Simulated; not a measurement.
# WS2: biaxial against axial strain, part 2 of 3

This session takes WS2 and sets out to strain the cell in the xy plane and along z independently.

DFT r2SCAN, scalar-relativistic, plane waves, PAW. Earlier steps stand in the parts before.

### 13 At p = -0.080, q = 0.040

input.yaml

```yaml
crystal:
  lattice:
    - [1.4526803535, 0.8387053932, 6.4098632]
    - [-1.4526803535, 0.8387053932, 6.4098632]
    - [0.0, -1.6774107863, 6.4098632]
  atoms:
    - { symbol: W, position: [0.0, 0.0, 0.0] }
    - { symbol: S, position: [0.7503, 0.7503, 0.7503] }
    - { symbol: S, position: [0.581, 0.581, 0.581] }
basis:
  ecutwfc: 500
kpoints:
  mp_grid: { grid: [12, 12, 12] }
hamiltonian:
  xc: r2scan
scf:
  occupations: { method: gaussian, width: 0.05 }
output:
  forces: true
  stress: true
  eigenvalues: true
```

Command:

```console
dft run input.yaml --threads 1 --pin off --max-ram 2560MiB --backend cpu --events-out ev --progress --plain --runs-dir out
```

What it wrote, shortened:

```text
[...]
SCF converged after 8 iterations
Free energy (F): -12210.645075 eV
[...]
E sigma→0 (E₀):  -12210.645075 eV
Fermi energy:    13.730704 eV
[...]
--- Forces (eV/Å), atoms counted from 1 ---
  atom   1  W      0.00000000    -0.00000000    -0.80961877
  atom   2  S      0.00000000     0.00000000     1.15508436
  atom   3  S      0.00000000    -0.00000000    -0.34546713
[...]
--- Stress (GPa, compression-positive) ---
       41.177866       0.000000      -0.000000
        0.000000      41.177866      -0.000000
        0.000000      -0.000000      10.884556
  P = ⅓ Tr σ = 31.0801 GPa (310.801 kbar)
--- Band table (eV; the first three rows and the last of 189) ---
  k-point 0: bands = ["-62.3581", "-26.2769", "-25.6772", "-25.6772", "-3.6288", "-1.5859", "4.8878", "10.5494", "10.5494", "10.9549", "11.2628", "12.2286", "12.2286", "16.9651", "16.9651", "17.1364", "17.1364"]
[...]
```

Run time: 28 s. Hardware: 1 thread of Intel Xeon Platinum 8375C at 2.90GHz (Ice Lake), shared host; peak memory 0.65 GiB.

### 14 p = -0.040, q = -0.080

input.yaml, as its differences from that of step 13:

```diff
@@ -2,5 +2,5 @@
   lattice:
-    - [1.4526803535, 0.8387053932, 6.4098632]
-    - [-1.4526803535, 0.8387053932, 6.4098632]
-    - [0.0, -1.6774107863, 6.4098632]
+    - [1.5158403689, 0.875170845, 5.6702636]
+    - [-1.5158403689, 0.875170845, 5.6702636]
+    - [0.0, -1.7503416901, 5.6702636]
   atoms:
```

Command:

```console
dft run input.yaml --threads 1 --pin off --max-ram 2560MiB --backend cpu --events-out ev --progress --plain --runs-dir out
```

What it wrote, shortened:

```text
Warning: RAYON_NUM_THREADS=1 ignored (pool sized by the plan → 1); use --threads N
[...]
[... 4 set-up lines as earlier in the session ...]
[...]
Crystal: 3 atoms, lattice volume = 45.134 Å³
[...]
  atom   3  S      0.00000000     0.00000000    -3.90966553
[...]
--- Stress (GPa, compression-positive) ---
       40.788466       0.000000       0.000000
        0.000000      40.788466      -0.000000
        0.000000      -0.000000      52.567551
  P = ⅓ Tr σ = 44.7148 GPa (447.148 kbar)
--- Band table (eV; the first three rows and the last of 189) ---
  k-point 0: bands = ["-61.6805", "-25.5751", "-25.2386", "-25.2386", "-3.1453", "-0.0656", "5.3821", "9.8619", "9.8619", "11.5313", "11.5313", "13.1644", "13.5352", "17.1693", "17.1693", "18.0567", "18.0567"]
[...]
```

Wall time 26 s (1 thread of Intel Xeon Platinum 8375C at 2.90GHz (Ice Lake), shared host); peak memory 0.63 GiB.

### 15 p = -0.040, q = 0.000

input.yaml, as its differences from that of step 14:

```diff
@@ -2,5 +2,5 @@
   lattice:
-    - [1.5158403689, 0.875170845, 5.6702636]
-    - [-1.5158403689, 0.875170845, 5.6702636]
-    - [0.0, -1.7503416901, 5.6702636]
+    - [1.5158403689, 0.875170845, 6.16333]
+    - [-1.5158403689, 0.875170845, 6.16333]
+    - [0.0, -1.7503416901, 6.16333]
   atoms:
@@ -21 +21,5 @@
   eigenvalues: true
+  write_density: true
+  write_potential: true
+  elf: true
+  volumetric_format: npy
```

Command:

```console
dft run input.yaml --threads 1 --pin off --max-ram 2560MiB --backend cpu --events-out ev --progress --plain --runs-dir out
```

What it wrote:

```text
[... 37 lines left out ...]
SCF 1 converged in 8 iterations: F = -12211.303248 eV  dr2 = 2.90e-8
SCF converged after 8 iterations
Free energy (F): -12211.303248 eV
Harris-Foulkes:  -12211.303248 eV  (|F-HF|=2.68e-8)
Internal energy: -12211.303248 eV  (E = F + TS)
E sigma→0 (E₀):  -12211.303248 eV
Fermi energy:    13.398006 eV
--- Per-component energies (eV) ---
  E_band       = -174.432284
  E_kinetic    = 676.153865
  E_local      = -1762.213271  (includes V_loc(G=0)·N_el)
  E_nonlocal   = 58.315633
  E_hartree    = 714.968963
  E_xc         = -436.793365
  E_vxc        = -454.884768  (∫ρ·V_xc dr)
  E_paw        = -9812.788531  (= ΣΔE_a)
  E_vpaw       = -144.183388  (= ΣTr[D̂ρ^β])
  E_aug_tail   = -0.000049  (compensation charges beyond the density's cutoff)
  E_vtau       = 22.438675  (kinetic-family band-sum trace: ∫τ·v_τ [+ j·A + Jᵃ·Aᵃ] dr)
  E_ewald      = -1648.139009
  E_core_change = -0.807482  (= ΣΔE_core)
  E_smearing   = -0.000000  (= −TS)
  E_closure    = 0.000000  (closes the sum)
  Σ components = -12211.303248   (vs F -12211.303248, Δ=0.00e0)
--- Forces (eV/Å), atoms counted from 1 ---
  atom   1  W      0.00000000     0.00000000    -0.74871393
  atom   2  S     -0.00000000    -0.00000000     1.35919323
  atom   3  S      0.00000000     0.00000000    -0.61047724
  max |Σ_I F_I| component: 2.05e-6 eV/Å
--- Stress (GPa, compression-positive) ---
       22.492120       0.000000      -0.000000
        0.000000      22.492120       0.000000
       -0.000000       0.000000      13.283765
  P = ⅓ Tr σ = 19.4227 GPa (194.227 kbar)
--- Band table (eV; the first three rows and the last of 189) ---
  k-point 0: bands = ["-63.3319", "-27.1291", "-26.7712", "-26.7712", "-4.0231", "-1.7960", "4.4492", "9.2779", "9.2779", "10.7449", "10.7449", "10.9285", "11.2710", "15.7109", "15.7109", "16.0323", "16.0323"]
  k-point 1: bands = ["-63.3293", "-27.1211", "-26.8127", "-26.7806", "-3.8765", "-1.7525", "4.6248", "8.9328", "9.4215", "9.9872", "10.5178", "11.1729", "11.4907", "15.4840", "15.7661", "15.8077", "16.0595"]
  k-point 2: bands = ["-63.3224", "-27.0994", "-26.9249", "-26.8061", "-3.4577", "-1.6282", "5.0978", "8.1410", "9.0251", "9.7824", "10.0315", "11.1293", "11.4625", "14.7188", "15.5889", "15.9321", "16.5573"]
  k-point 188: bands = ["-63.3319", "-27.1291", "-26.7712", "-26.7712", "-3.7921", "-2.2511", "5.5054", "8.5290", "9.2651", "9.2651", "10.7739", "10.7739", "12.7868", "15.8090", "15.8090", "15.8879", "15.8879"]
```

It took 40 s on 1 thread of Intel Xeon Platinum 8375C at 2.90GHz (Ice Lake), shared host; peak memory 0.65 GiB.

The maps below are laid out on this run's own conventional cell (a, b, c = 3.032, 3.032, 18.490 Å).

Density in a lattice plane of the grid's cell (edges 3.03 and 18.49 Å, at 0.000 of the third edge), which holds W and S.

Ten even steps from '0' (-0.02 e/Å³) to '9' (4.58 e/Å³):
```
211111
000100
000000
100000
021012
111111
001110
121012
220002
000000
000000
001110
001210
001110
001110
000000
000000
000100
211111
791019
```
Columns run along the first of these edges and rows up along the second, over one cell in 6 and 20 even steps from the bottom left corner. Atoms in the plane (fractional): W at (0.00, 0.00), S at (1.00, 0.75), S at (1.00, 0.58).

ELF in the same plane.

Ten even steps from '0' (0.00) to '9' (0.95):
```
325752
137873
001410
994049
067176
662126
332323
177177
996069
410001
016861
027872
532323
222322
027972
015750
001210
137873
325752
072327
```
Columns run along the first of these edges and rows up along the second, over one cell in 6 and 20 even steps from the bottom left corner. Atoms in the plane (fractional): W at (0.00, 0.00), S at (1.00, 0.75), S at (1.00, 0.58).

Both are smooth fields of the valence electrons: close to the nuclei they are not physical.

The highest ELF values outside the cores: 0.95 beside S, off the lines to its neighbours, 1.0 Å from S; 0.87 on the S–W line, 0.8 Å from S; 0.86 in the shell around S, 0.7 Å from S.

### 16 p = -0.040, q = 0.080

input.yaml

```yaml
crystal:
  lattice:
    - [1.5158403689, 0.875170845, 6.6563964]
    - [-1.5158403689, 0.875170845, 6.6563964]
    - [0.0, -1.7503416901, 6.6563964]
  atoms:
    - { symbol: W, position: [0.0, 0.0, 0.0] }
    - { symbol: S, position: [0.7503, 0.7503, 0.7503] }
    - { symbol: S, position: [0.581, 0.581, 0.581] }
basis:
  ecutwfc: 500
kpoints:
  mp_grid: { grid: [12, 12, 12] }
hamiltonian:
  xc: r2scan
scf:
  occupations: { method: gaussian, width: 0.05 }
output:
  forces: true
  stress: true
  eigenvalues: true
```

Command:

```console
dft run input.yaml --threads 1 --pin off --max-ram 2560MiB --backend cpu --events-out ev --progress --plain --runs-dir out
```

What it wrote, shortened:

```text
[...]
SCF converged after 8 iterations
Free energy (F): -12211.264656 eV
[...]
E sigma→0 (E₀):  -12211.264656 eV
Fermi energy:    11.630228 eV
[...]
--- Forces (eV/Å), atoms counted from 1 ---
  atom   1  W      0.00000000     0.00000000    -0.59615769
  atom   2  S      0.00000000     0.00000000    -1.22329989
  atom   3  S      0.00000000    -0.00000000     1.81942415
[...]
--- Stress (GPa, compression-positive) ---
       11.472193       0.000000       0.000000
        0.000000      11.472193       0.000000
        0.000000       0.000000     -14.779044
  P = ⅓ Tr σ = 2.7218 GPa (27.218 kbar)
--- Band table (eV; the first three rows and the last of 189) ---
  k-point 0: bands = ["-64.7862", "-28.5014", "-28.1376", "-28.1376", "-4.7914", "-3.1687", "3.5726", "8.7431", "8.7431", "8.9735", "9.5588", "10.1239", "10.1239", "14.2520", "14.2520", "14.4752", "14.4752"]
[...]
```

Wall time 30 s (1 thread of Intel Xeon Platinum 8375C at 2.90GHz (Ice Lake), shared host); peak memory 0.67 GiB.

### 17 Point p = 0.000, q = -0.040

input.yaml, as its differences from that of step 16:

```diff
@@ -2,5 +2,5 @@
   lattice:
-    - [1.5158403689, 0.875170845, 6.6563964]
-    - [-1.5158403689, 0.875170845, 6.6563964]
-    - [0.0, -1.7503416901, 6.6563964]
+    - [1.5790003843, 0.9116362969, 5.9167968]
+    - [-1.5790003843, 0.9116362969, 5.9167968]
+    - [0.0, -1.8232725938, 5.9167968]
   atoms:
```

Command:

```console
dft run input.yaml --threads 1 --pin off --max-ram 2560MiB --backend cpu --events-out ev --progress --plain --runs-dir out
```

What it wrote, shortened:

```text
[...]
SCF converged after 8 iterations
Free energy (F): -12211.500273 eV
[...]
E sigma→0 (E₀):  -12211.500273 eV
Fermi energy:    13.038026 eV
[...]
--- Forces (eV/Å), atoms counted from 1 ---
  atom   1  W      0.00000000    -0.00000000    -0.67343430
  atom   2  S     -0.00000000     0.00000000     1.63065535
  atom   3  S      0.00000000    -0.00000000    -0.95721629
[...]
--- Stress (GPa, compression-positive) ---
        8.295094       0.000000       0.000000
        0.000000       8.295094       0.000000
        0.000000      -0.000000      16.212416
  P = ⅓ Tr σ = 10.9342 GPa (109.342 kbar)
--- Band table (eV; the first three rows and the last of 189) ---
  k-point 0: bands = ["-64.1642", "-27.8540", "-27.6850", "-27.6850", "-4.4072", "-1.9625", "4.0900", "8.1640", "8.1640", "9.5511", "9.5511", "11.0089", "11.3365", "14.6501", "14.6501", "15.2172", "15.2172"]
[...]
```

Run time: 38 s. Hardware: 1 thread of Intel Xeon Platinum 8375C at 2.90GHz (Ice Lake), shared host; peak memory 0.65 GiB.

### 18 Point p = 0.000, q = 0.040

input.yaml, as its differences from that of step 17:

```diff
@@ -2,5 +2,5 @@
   lattice:
-    - [1.5790003843, 0.9116362969, 5.9167968]
-    - [-1.5790003843, 0.9116362969, 5.9167968]
-    - [0.0, -1.8232725938, 5.9167968]
+    - [1.5790003843, 0.9116362969, 6.4098632]
+    - [-1.5790003843, 0.9116362969, 6.4098632]
+    - [0.0, -1.8232725938, 6.4098632]
   atoms:
```

Command:

```console
dft run input.yaml --threads 1 --pin off --max-ram 2560MiB --backend cpu --events-out ev --progress --plain --runs-dir out
```

What it wrote, shortened:

```text
[...]
SCF converged after 8 iterations
Free energy (F): -12211.559200 eV
[...]
E sigma→0 (E₀):  -12211.559200 eV
Fermi energy:    11.284631 eV
[...]
--- Forces (eV/Å), atoms counted from 1 ---
  atom   1  W      0.00000000    -0.00000000    -0.56243930
  atom   2  S      0.00000000    -0.00000000    -0.93114630
  atom   3  S      0.00000000     0.00000000     1.49360485
[...]
--- Stress (GPa, compression-positive) ---
       -1.075079       0.000000       0.000000
        0.000000      -1.075079      -0.000000
        0.000000      -0.000000     -10.246641
  P = ⅓ Tr σ = -4.1323 GPa (-41.323 kbar)
--- Band table (eV; the first three rows and the last of 189) ---
  k-point 0: bands = ["-65.6321", "-29.2586", "-29.0617", "-29.0617", "-5.1448", "-3.3802", "3.2358", "7.6413", "7.6413", "8.8591", "8.8591", "8.9458", "9.5434", "13.2951", "13.2951", "13.4730", "13.4730"]
[...]
```

Run time: 27 s. Hardware: 1 thread of Intel Xeon Platinum 8375C at 2.90GHz (Ice Lake), shared host; peak memory 0.65 GiB.

### 19 p = 0.040, q = -0.080

input.yaml, as its differences from that of step 18:

```diff
@@ -2,5 +2,5 @@
   lattice:
-    - [1.5790003843, 0.9116362969, 6.4098632]
-    - [-1.5790003843, 0.9116362969, 6.4098632]
-    - [0.0, -1.8232725938, 6.4098632]
+    - [1.6421603996, 0.9481017488, 5.6702636]
+    - [-1.6421603996, 0.9481017488, 5.6702636]
+    - [0.0, -1.8962034976, 5.6702636]
   atoms:
```

Command:

```console
dft run input.yaml --threads 1 --pin off --max-ram 2560MiB --backend cpu --events-out ev --progress --plain --runs-dir out
```

What it wrote, shortened:

```text
[...]
SCF converged after 8 iterations
Free energy (F): -12211.319634 eV
[...]
E sigma→0 (E₀):  -12211.319453 eV
Entropy (-TS):   -0.000363 eV (-0.121 meV/atom)
Fermi energy:    12.159601 eV
[...]
--- Forces (eV/Å), atoms counted from 1 ---
  atom   1  W     -0.00000000     0.00000000    -0.58377018
  atom   2  S     -0.00000000    -0.00000000     1.96305428
  atom   3  S     -0.00000000     0.00000000    -1.37926068
[...]
--- Stress (GPa, compression-positive) ---
       -2.585315       0.000000       0.000000
        0.000000      -2.585315      -0.000000
        0.000000      -0.000000      19.465798
  P = ⅓ Tr σ = 4.7651 GPa (47.651 kbar)
--- Band table (eV; the first three rows and the last of 189) ---
  k-point 0: bands = ["-64.8596", "-28.4572", "-28.4358", "-28.4358", "-4.7776", "-2.0676", "3.8000", "7.2111", "7.2111", "8.6155", "8.6155", "11.1640", "11.4618", "13.7787", "13.7787", "14.6056", "14.6056"]
[...]
```

Run time: 31 s. Hardware: 1 thread of Intel Xeon Platinum 8375C at 2.90GHz (Ice Lake), shared host; peak memory 0.66 GiB.

### 20 At p = 0.040, q = 0.000

input.yaml, as its differences from that of step 19:

```diff
@@ -2,5 +2,5 @@
   lattice:
-    - [1.6421603996, 0.9481017488, 5.6702636]
-    - [-1.6421603996, 0.9481017488, 5.6702636]
-    - [0.0, -1.8962034976, 5.6702636]
+    - [1.6421603996, 0.9481017488, 6.16333]
+    - [-1.6421603996, 0.9481017488, 6.16333]
+    - [0.0, -1.8962034976, 6.16333]
   atoms:
```

Command:

```console
dft run input.yaml --threads 1 --pin off --max-ram 2560MiB --backend cpu --events-out ev --progress --plain --runs-dir out
```

What it wrote, shortened:

```text
Warning: RAYON_NUM_THREADS=1 ignored (pool sized by the plan → 1); use --threads N
[...]
[... 4 set-up lines as earlier in the session ...]
[...]
Crystal: 3 atoms, lattice volume = 57.575 Å³
[...]
  atom   3  S      0.00000000     0.00000000     1.08304078
[...]
--- Stress (GPa, compression-positive) ---
      -10.546884      -0.000000       0.000000
       -0.000000     -10.546884      -0.000000
       -0.000000      -0.000000      -5.547885
  P = ⅓ Tr σ = -8.8806 GPa (-88.806 kbar)
--- Band table (eV; the first three rows and the last of 189) ---
  k-point 0: bands = ["-66.3515", "-29.9021", "-29.8359", "-29.8359", "-5.4830", "-3.5515", "2.9568", "6.6752", "6.6752", "7.8347", "7.8347", "9.0075", "9.5506", "12.4266", "12.4266", "12.7687", "12.7687"]
[...]
```

Wall time 33 s (1 thread of Intel Xeon Platinum 8375C at 2.90GHz (Ice Lake), shared host); peak memory 0.65 GiB.

### 21 At p = 0.040, q = 0.080

input.yaml, as its differences from that of step 20:

```diff
@@ -2,5 +2,5 @@
   lattice:
-    - [1.6421603996, 0.9481017488, 6.16333]
-    - [-1.6421603996, 0.9481017488, 6.16333]
-    - [0.0, -1.8962034976, 6.16333]
+    - [1.6421603996, 0.9481017488, 6.6563964]
+    - [-1.6421603996, 0.9481017488, 6.6563964]
+    - [0.0, -1.8962034976, 6.6563964]
   atoms:
```

Command:

```console
dft run input.yaml --threads 1 --pin off --max-ram 2560MiB --backend cpu --events-out ev --progress --plain --runs-dir out
```

What it wrote, shortened:

```text
[...]
SCF converged after 8 iterations
Free energy (F): -12211.071683 eV
[...]
E sigma→0 (E₀):  -12211.071683 eV
Fermi energy:    9.434780 eV
[...]
--- Forces (eV/Å), atoms counted from 1 ---
  atom   1  W     -0.00000000     0.00000000    -0.41755417
  atom   2  S     -0.00000000     0.00000000    -2.47053356
  atom   3  S     -0.00000000    -0.00000000     2.88808674
[...]
--- Stress (GPa, compression-positive) ---
      -14.482986      -0.000000       0.000000
       -0.000000     -14.482986       0.000000
        0.000000       0.000000     -23.253025
  P = ⅓ Tr σ = -17.4063 GPa (-174.063 kbar)
--- Band table (eV; the first three rows and the last of 189) ---
  k-point 0: bands = ["-67.6515", "-31.1645", "-31.0667", "-31.0667", "-6.1168", "-4.7269", "2.1751", "6.2050", "6.2050", "7.2220", "7.2220", "7.2274", "8.0146", "11.1358", "11.1358", "11.2987", "11.2987"]
[...]
```

It took 34 s on 1 thread of Intel Xeon Platinum 8375C at 2.90GHz (Ice Lake), shared host; peak memory 0.68 GiB.

(Continued in part 3 of 3.)
